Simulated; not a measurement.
# HCl on a Si(100) slab cut from the Fd-3m phase: a line through a two-coordinate scan, part 2 of 4

Aim: follow the energy of HCl on a Si(100) slab cut from the Fd-3m phase (16 atoms of substrate and one adsorbate in a 2 × 2 cell) along one coordinate, distance Cl17-H18, with the other held at height of the HCl axis above the plane of Si13 = 1.44 Å.

DFT PBE, scalar-relativistic, plane waves, PAW. The steps go on from the part before.

### 8 The run at (2.389 Å, 1.44 Å)

input.yaml reads:

```yaml
crystal:
  lattice:
    - [7.7350711403, 0.0, 0.0]
    - [0.0, 7.7350711403, 0.0]
    - [0.0, 0.0, 22.1115149602]
  atoms:
    - { symbol: Si, position: [0.0, 0.25, 0.1809012185] }
    - { symbol: Si, position: [0.0, 0.75, 0.1809012185] }
    - { symbol: Si, position: [0.5, 0.25, 0.1809012185] }
    - { symbol: Si, position: [0.5, 0.75, 0.1809012185] }
    - { symbol: Si, position: [0.0, 0.0, 0.2427414098] }
    - { symbol: Si, position: [0.0, 0.5, 0.2427414098] }
    - { symbol: Si, position: [0.5, 0.0, 0.2427414098] }
    - { symbol: Si, position: [0.5, 0.5, 0.2427414098] }
    - { symbol: Si, position: [0.25, 0.0, 0.306198533] }
    - { symbol: Si, position: [0.25, 0.5, 0.306198533] }
    - { symbol: Si, position: [0.75, 0.0, 0.306198533] }
    - { symbol: Si, position: [0.75, 0.5, 0.306198533] }
    - { symbol: Si, position: [0.25, 0.25, 0.3668457351] }
    - { symbol: Si, position: [0.25, 0.75, 0.3668457351] }
    - { symbol: Si, position: [0.75, 0.25, 0.3668457351] }
    - { symbol: Si, position: [0.75, 0.75, 0.3668457351] }
    - { symbol: Cl, position: [0.3455734953, 1.0, 0.4319701738] }
    - { symbol: H, position: [0.6544265047, 1.0, 0.4319701738] }
basis:
  ecutwfc: 420
kpoints:
  mp_grid: { grid: [4, 4, 1] }
hamiltonian:
  xc: pbe
  pseudopotentials: { kind: paw, paw: { folder: soft_1 } }
scf:
  occupations: { method: gaussian, width: 0.05 }
output:
  forces: true
  eigenvalues: true
efield:
  axis: 3
  dipole_correction: true
  ramp_width: 0.04
```

Started as:

```
$ dft run input.yaml --threads 1 --pin off --max-ram 3072MiB --backend cpu --events-out ev --progress --plain --runs-dir out
```

Standard output (excerpt; [...] marks lines left out):

```text
[...]
SCF converged after 11 iterations
Free energy (F): -11252.701091 eV
[...]
E sigma→0 (E₀):  -11252.692660 eV
Entropy (-TS):   -0.016862 eV (-0.937 meV/atom)
Fermi energy:    -2.316160 eV
Dipole field:    D = -0.004263 V/Å  (p = -0.031167 e·Å, saw-weighted, corrected)
Work function:   Φ+ = 5.3452 eV   Φ− = 5.2509 eV
[...]
  atom   2  Si     0.09156613    -0.03926469     0.24449327
  atom   3  Si    -0.10164062     0.11629031     0.19044513
  atom   4  Si    -0.10164062    -0.11629031     0.19044513
  atom   5  Si     0.09383352     0.00000000    -0.25062565
  atom   6  Si    -0.05302228     0.00000000    -0.03212238
  atom   7  Si    -0.05050230     0.00000000    -0.11868110
  atom   8  Si     0.12089050     0.00000000    -0.15661630
[...]
--- Band table (eV; the first three rows and the last of 9) ---
[...]
```

Run time: 54 s. Hardware: 1 thread of Intel Xeon Platinum 8259CL at 2.50GHz (Skylake/Cascade Lake), shared host; peak memory 1.3 GiB.

From the log: work function 5.35 eV (top face), 5.25 eV (bottom face); dipole along +c -0.031 e·Å per cell.

### 9 The run at (2.775 Å, 1.44 Å)

Changes to input.yaml since step 8:

```diff
@@ -22,4 +22,4 @@
     - { symbol: Si, position: [0.75, 0.75, 0.3668457351] }
-    - { symbol: Cl, position: [0.3455734953, 1.0, 0.4319701738] }
-    - { symbol: H, position: [0.6544265047, 1.0, 0.4319701738] }
+    - { symbol: Cl, position: [0.3206222057, 1.0, 0.4319701738] }
+    - { symbol: H, position: [0.6793777943, 1.0, 0.4319701738] }
 basis:
```

Started as:

```
$ dft run input.yaml --threads 1 --pin off --max-ram 3072MiB --backend cpu --events-out ev --progress --plain --runs-dir out
```

Standard output:

```text
Warning: RAYON_NUM_THREADS=1 ignored (pool sized by the plan → 1); use --threads N
Engine: dft, x86_64-unknown-linux-gnu
Pseudopotentials: kind: paw
Pseudopotential: Si, paw, valence charge 4, recommended cutoff 420 eV (normal), <dir>
Pseudopotential: Cl, paw, valence charge 7, recommended cutoff 420 eV (normal), <dir>
Pseudopotential: H, paw, valence charge 1, recommended cutoff 420 eV (normal), <dir>
Functional definition: PBE
  parameter kappa = 0.804
  parameter beta = 0.06672455060314922
  exchange = pbe_x(kappa = kappa, mu = beta*pi^2/3)
  correlation = pbe_c(beta = beta)
Crystal: 18 atoms, lattice volume = 1322.961 Å³
Basis set: ecut = 420 eV, 25797 PW (Γ), exchange–correlation on 108×108×300 points (8 copies of the dense FFT grid, shifted against one another)
Bands: 54, of which v1, the nominal top of the filled ones, is band 36 counted from 1 (35 counted from 0)
Symmetry: 2 space group operations
Space group: Pm (ITA 6), of the structure as read, at distance tolerance 1.1e-4 Å
k-points: 9 of 16 (time reversal used)
Non-local potential: Si, projectors of the file, l = 0: 2, l = 1: 2, l = 2: 1
Non-local potential: Cl, projectors of the file, l = 0: 2, l = 1: 2, l = 2: 1
Non-local potential: H, projectors of the file, l = 0: 2, l = 1: 1
PAW form: soft (Blöchl's): semilocal exchange-correlation on the pseudo side does not see the compensation charge
PAW one-centre angular grid: Si, 110 points (default); XC on 64 Gauss nodes
PAW one-centre angular grid: Cl, 110 points (default); XC on 64 Gauss nodes
PAW one-centre angular grid: H, 110 points (default); XC on 64 Gauss nodes
Initial wavefunctions: pseudopotential atomic-orbital guess
Functional: x = pbe(κ = 0.804, μ = 0.2195149727645171), c = pbe(β = 0.06672455060314922)
SCF iter   1: F=—  HF=-11254.973530 eV  |F-HF|=—  |Δ(HF+E_count)|=         —  Δρ=2.05e-2  dr2=9.70e0  ethr=3.10e-3  p=-0.000 e·Å  D=-1.38e-7 V/Å  ΔV_dip=0.00 eV  dr2_dipole=7.21e-2  V_vac-E_F(+/−)=6.06/6.06 eV  ⟨swp⟩=10.6  Hψ=3152  notcnv=0  defer=18
efield: sawtooth ramp at fractional position 0.7864 (placed from the atoms, in the widest stretch of the axis that holds none; the zero of the levels goes with the place), width 0.0400; the density the first Hamiltonian is built on has a dipole p = -0.000 e·Å; the dipole correction subtracts the counter field D = -1.38e-7 V/Å, which shifts the + side's vacuum level by +0.00 eV against the − side's; the planar-averaged density in the ramp window peaks in size at 2.8e-7 e/Å³
preconditioner: auto → LDOS  [metal: Δε(μ)=0.007 eV  Ē_g=6.764 eV  σ=0.050 eV  W_gap=0.08  n_scr=102 (ndim 8)  ℏωp=8.5 eV  f_vac=0.589  D(μ)=14.05/eV (n_scr^D=56)  β→1.0]
SCF iter   2: F=—  HF=-11252.917835 eV  |F-HF|=—  |Δ(HF+E_count)|=    2.06e0  Δρ=6.07e-3  dr2=1.28e0  ethr=3.10e-3  p=0.002 e·Å  D=2.35e-4 V/Å  ΔV_dip=-0.01 eV  dr2_dipole=1.21e-3  V_vac-E_F(+/−)=5.44/5.45 eV  ⟨swp⟩=3.4  Hψ=1161  notcnv=0  defer=88
SCF iter   3: F=—  HF=-11252.849684 eV  |F-HF|=—  |Δ(HF+E_count)|=   6.82e-2  Δρ=3.20e-3  dr2=3.84e-1  ethr=1.77e-3  p=-0.046 e·Å  D=-6.31e-3 V/Å  ΔV_dip=0.14 eV  dr2_dipole=4.98e-4  V_vac-E_F(+/−)=5.48/5.34 eV  ⟨swp⟩=3.4  Hψ=885  notcnv=0  defer=88
SCF iter   4: F=—  HF=-11252.773292 eV  |F-HF|=—  |Δ(HF+E_count)|=   7.64e-2  Δρ=9.51e-4  dr2=3.63e-2  ethr=5.33e-4  p=-0.030 e·Å  D=-4.06e-3 V/Å  ΔV_dip=0.09 eV  dr2_dipole=2.96e-4  V_vac-E_F(+/−)=5.38/5.29 eV  ⟨swp⟩=3.3  Hψ=889  notcnv=0  defer=85
SCF iter   5: F=—  HF=-11252.770830 eV  |F-HF|=—  |Δ(HF+E_count)|=   2.46e-3  Δρ=3.36e-4  dr2=4.59e-3  ethr=5.04e-5  p=-0.034 e·Å  D=-4.60e-3 V/Å  ΔV_dip=0.10 eV  dr2_dipole=4.07e-5  V_vac-E_F(+/−)=5.36/5.26 eV  ⟨swp⟩=2.1  Hψ=755  notcnv=0  defer=85
SCF iter   6: F=—  HF=-11252.770635 eV  |F-HF|=—  |Δ(HF+E_count)|=   1.95e-4  Δρ=1.13e-4  dr2=4.21e-4  ethr=6.37e-6  p=-0.035 e·Å  D=-4.78e-3 V/Å  ΔV_dip=0.11 eV  dr2_dipole=5.15e-7  V_vac-E_F(+/−)=5.35/5.25 eV  ⟨swp⟩=2.1  Hψ=635  notcnv=0  defer=85
SCF iter   7: F=—  HF=-11252.770718 eV  |F-HF|=—  |Δ(HF+E_count)|=   8.26e-5  Δρ=3.97e-5  dr2=4.51e-5  ethr=5.85e-7  p=-0.034 e·Å  D=-4.71e-3 V/Å  ΔV_dip=0.10 eV  dr2_dipole=3.43e-7  V_vac-E_F(+/−)=5.35/5.24 eV  ⟨swp⟩=2.2  Hψ=658  notcnv=0  defer=85
SCF iter   8: F=—  HF=-11252.770815 eV  |F-HF|=—  |Δ(HF+E_count)|=   9.69e-5  Δρ=1.49e-5  dr2=7.23e-6  ethr=6.27e-8  p=-0.035 e·Å  D=-4.72e-3 V/Å  ΔV_dip=0.10 eV  dr2_dipole=6.88e-7  V_vac-E_F(+/−)=5.35/5.24 eV  ⟨swp⟩=2.1  Hψ=740  notcnv=0  defer=85
SCF iter   9: F=—  HF=-11252.770816 eV  |F-HF|=—  |Δ(HF+E_count)|=   1.66e-6  Δρ=4.44e-6  dr2=9.07e-7  ethr=1.00e-8  p=-0.034 e·Å  D=-4.69e-3 V/Å  ΔV_dip=0.10 eV  dr2_dipole=1.11e-7  V_vac-E_F(+/−)=5.35/5.25 eV  ⟨swp⟩=2.1  Hψ=708  notcnv=0  defer=85
SCF iter  10: F=-11252.770817 eV  HF=-11252.770817 eV  |F-HF|=7.08e-8  |Δ(HF+E_count)|=   6.94e-7  Δρ=1.63e-6  dr2=7.58e-8  ethr=1.39e-10  p=-0.034 e·Å  D=-4.69e-3 V/Å  ΔV_dip=0.10 eV  dr2_dipole=4.22e-9  V_vac-E_F(+/−)=5.35/5.25 eV  ⟨swp⟩=19.0  Hψ=4029  notcnv=0
SCF 1 converged in 10 iterations: F = -11252.770817 eV  dr2 = 7.58e-8
SCF converged after 10 iterations
Free energy (F): -11252.770817 eV
Harris-Foulkes:  -11252.770817 eV  (|F-HF|=7.08e-8)
Internal energy: -11252.753391 eV  (E = F + TS)
E sigma→0 (E₀):  -11252.762104 eV
Entropy (-TS):   -0.017426 eV (-0.968 meV/atom)
Fermi energy:    -2.314318 eV
Dipole field:    D = -0.004655 V/Å  (p = -0.034035 e·Å, saw-weighted, corrected)
Work function:   Φ+ = 5.3484 eV   Φ− = 5.2455 eV
Levels:          The Fermi level and band energies are counted from a zero that moves with the ramp; work functions are not
--- Per-component energies (eV) ---
  E_band       = -498.442467
  E_kinetic    = 773.877473
  E_local      = -15280.143290  (includes V_loc(G=0)·N_el)
  E_nonlocal   = 394.685789
  E_hartree    = 7247.923528
  E_xc         = -997.649906
  E_vxc        = -861.100882  (∫ρ·V_xc dr)
  E_paw        = -8836.891711  (= ΣΔE_a)
  E_vpaw       = -21.498426  (= ΣTr[D̂ρ^β])
  E_aug_tail   = 0.000095  (compensation charges beyond the density's cutoff)
  E_efield     = 0.000079  (sawtooth field / dipole correction)
  E_vefield    = -0.109016  (∫n·V_field dr)
  E_ewald      = 5445.444552
  E_smearing   = -0.017426  (= −TS)
  E_closure    = 0.000000  (closes the sum)
  Σ components = -11252.770817   (vs F -11252.770817, Δ=0.00e0)
--- Forces (eV/Å), atoms counted from 1 ---
  atom   1  Si     0.10868093     0.04835025     0.24662398
  atom   2  Si     0.10868093    -0.04835025     0.24662398
  atom   3  Si    -0.12086069     0.11297116     0.18757616
  atom   4  Si    -0.12086069    -0.11297116     0.18757616
  atom   5  Si     0.05727750     0.00000000    -0.27176639
  atom   6  Si    -0.08487075     0.00000000    -0.03942967
  atom   7  Si    -0.04931676     0.00000000    -0.13138633
  atom   8  Si     0.14088238     0.00000000    -0.15422553
  atom   9  Si    -0.27665194     0.00000000    -0.62013119
  atom  10  Si     0.36579556     0.00000000    -0.24927300
  atom  11  Si     0.16751769     0.00000000    -0.24993761
  atom  12  Si    -0.16730913     0.00000000    -0.06141559
  atom  13  Si    -0.34378522    -0.84712437    -0.03400698
  atom  14  Si    -0.34378522     0.84712437    -0.03400698
  atom  15  Si    -0.00791812    -1.14276192     0.51122512
  atom  16  Si    -0.00791812     1.14276192     0.51122512
  atom  17  Cl     0.12405125     0.00000000     0.84804965
  atom  18  H      0.45044983     0.00000000    -0.89327715
  max |Σ_I F_I| component: 5.94e-5 eV/Å
--- Band table (eV; the first three rows and the last of 9) ---
  k-point 0: bands = ["-18.0935", "-13.1657", "-11.7633", "-11.6670", "-11.4600", "-11.0498", "-10.2351", "-9.9122", "-9.7133", "-9.5056", "-9.1212", "-8.8870", "-8.3929", "-7.8805", "-7.6521", "-7.4364", "-6.8640", "-6.2365", "-5.9937", "-5.1851", "-5.1176", "-4.3181", "-4.2418", "-4.2190", "-4.0803", "-4.0620", "-3.6616", "-3.5803", "-3.4832", "-3.4120", "-3.2608", "-3.2563", "-3.1699", "-2.8923", "-2.7055", "-2.3464", "-2.3135", "-1.8051", "-1.5717", "-1.5304", "-1.2381", "-0.9897", "-0.6045", "-0.4075", "-0.2640", "0.2389", "0.3013", "0.3282", "0.4296", "0.5502", "0.7253", "0.8227", "1.1458", "1.8523"]
  k-point 1: bands = ["-18.0932", "-13.0437", "-12.1297", "-11.5429", "-11.3252", "-10.9219", "-10.5616", "-10.2829", "-9.9865", "-9.5060", "-8.7182", "-8.2127", "-8.0463", "-7.6965", "-7.5032", "-7.4039", "-6.8469", "-6.2211", "-6.0102", "-5.4266", "-5.3189", "-5.0063", "-4.5491", "-4.5232", "-4.2434", "-4.1625", "-4.0023", "-3.7774", "-3.4388", "-3.3381", "-3.2382", "-3.1434", "-3.0893", "-2.8061", "-2.6322", "-2.5259", "-2.1825", "-2.0603", "-1.7003", "-1.5460", "-1.2976", "-0.8755", "-0.3555", "-0.1233", "0.0603", "0.2233", "0.4624", "0.7696", "0.8956", "1.0889", "1.4419", "1.4451", "1.5153", "1.5616"]
  k-point 2: bands = ["-18.0929", "-12.7591", "-12.5876", "-11.2439", "-11.0814", "-10.9605", "-10.8820", "-10.5825", "-10.4834", "-8.9379", "-8.5087", "-8.0242", "-7.7203", "-7.5567", "-7.5073", "-6.8105", "-6.7641", "-6.1717", "-5.8421", "-5.6407", "-5.6108", "-5.4247", "-5.2417", "-5.0726", "-5.0624", "-4.2715", "-3.8502", "-3.8235", "-3.6223", "-3.0584", "-3.0269", "-2.9306", "-2.8097", "-2.6837", "-2.4485", "-2.3838", "-2.3713", "-2.2997", "-2.1077", "-1.5623", "-1.5108", "-0.6186", "-0.4921", "-0.0878", "0.0400", "0.4371", "0.4723", "1.0692", "1.5001", "1.6364", "1.6659", "1.7435", "1.8714", "1.9156"]
  k-point 8: bands = ["-18.0927", "-12.3189", "-12.2418", "-12.1309", "-12.1094", "-10.5890", "-10.4440", "-10.4095", "-10.3762", "-8.8197", "-8.2157", "-8.1606", "-8.1414", "-7.1866", "-6.8293", "-6.5161", "-6.5007", "-6.3666", "-6.1075", "-5.9088", "-5.4700", "-5.2942", "-5.2761", "-5.1950", "-5.1723", "-5.0457", "-4.9659", "-3.9347", "-3.5000", "-2.9705", "-2.9291", "-2.8006", "-2.7398", "-2.6724", "-2.3641", "-2.3566", "-1.9311", "-1.8458", "-1.7004", "-1.5352", "-1.4599", "-1.4006", "-1.2125", "-1.1212", "-0.9493", "1.5158", "1.6489", "1.8281", "1.9381", "2.0813", "2.1320", "2.1737", "2.1963", "2.2495"]
```

It took 62 s on 1 thread of Intel Xeon Platinum 8259CL at 2.50GHz (Skylake/Cascade Lake), shared host; peak memory 1.3 GiB.

This gives work function 5.35 eV (top face), 5.25 eV (bottom face); dipole along +c -0.034 e·Å per cell.

(Part 2 of 4 ends here.)
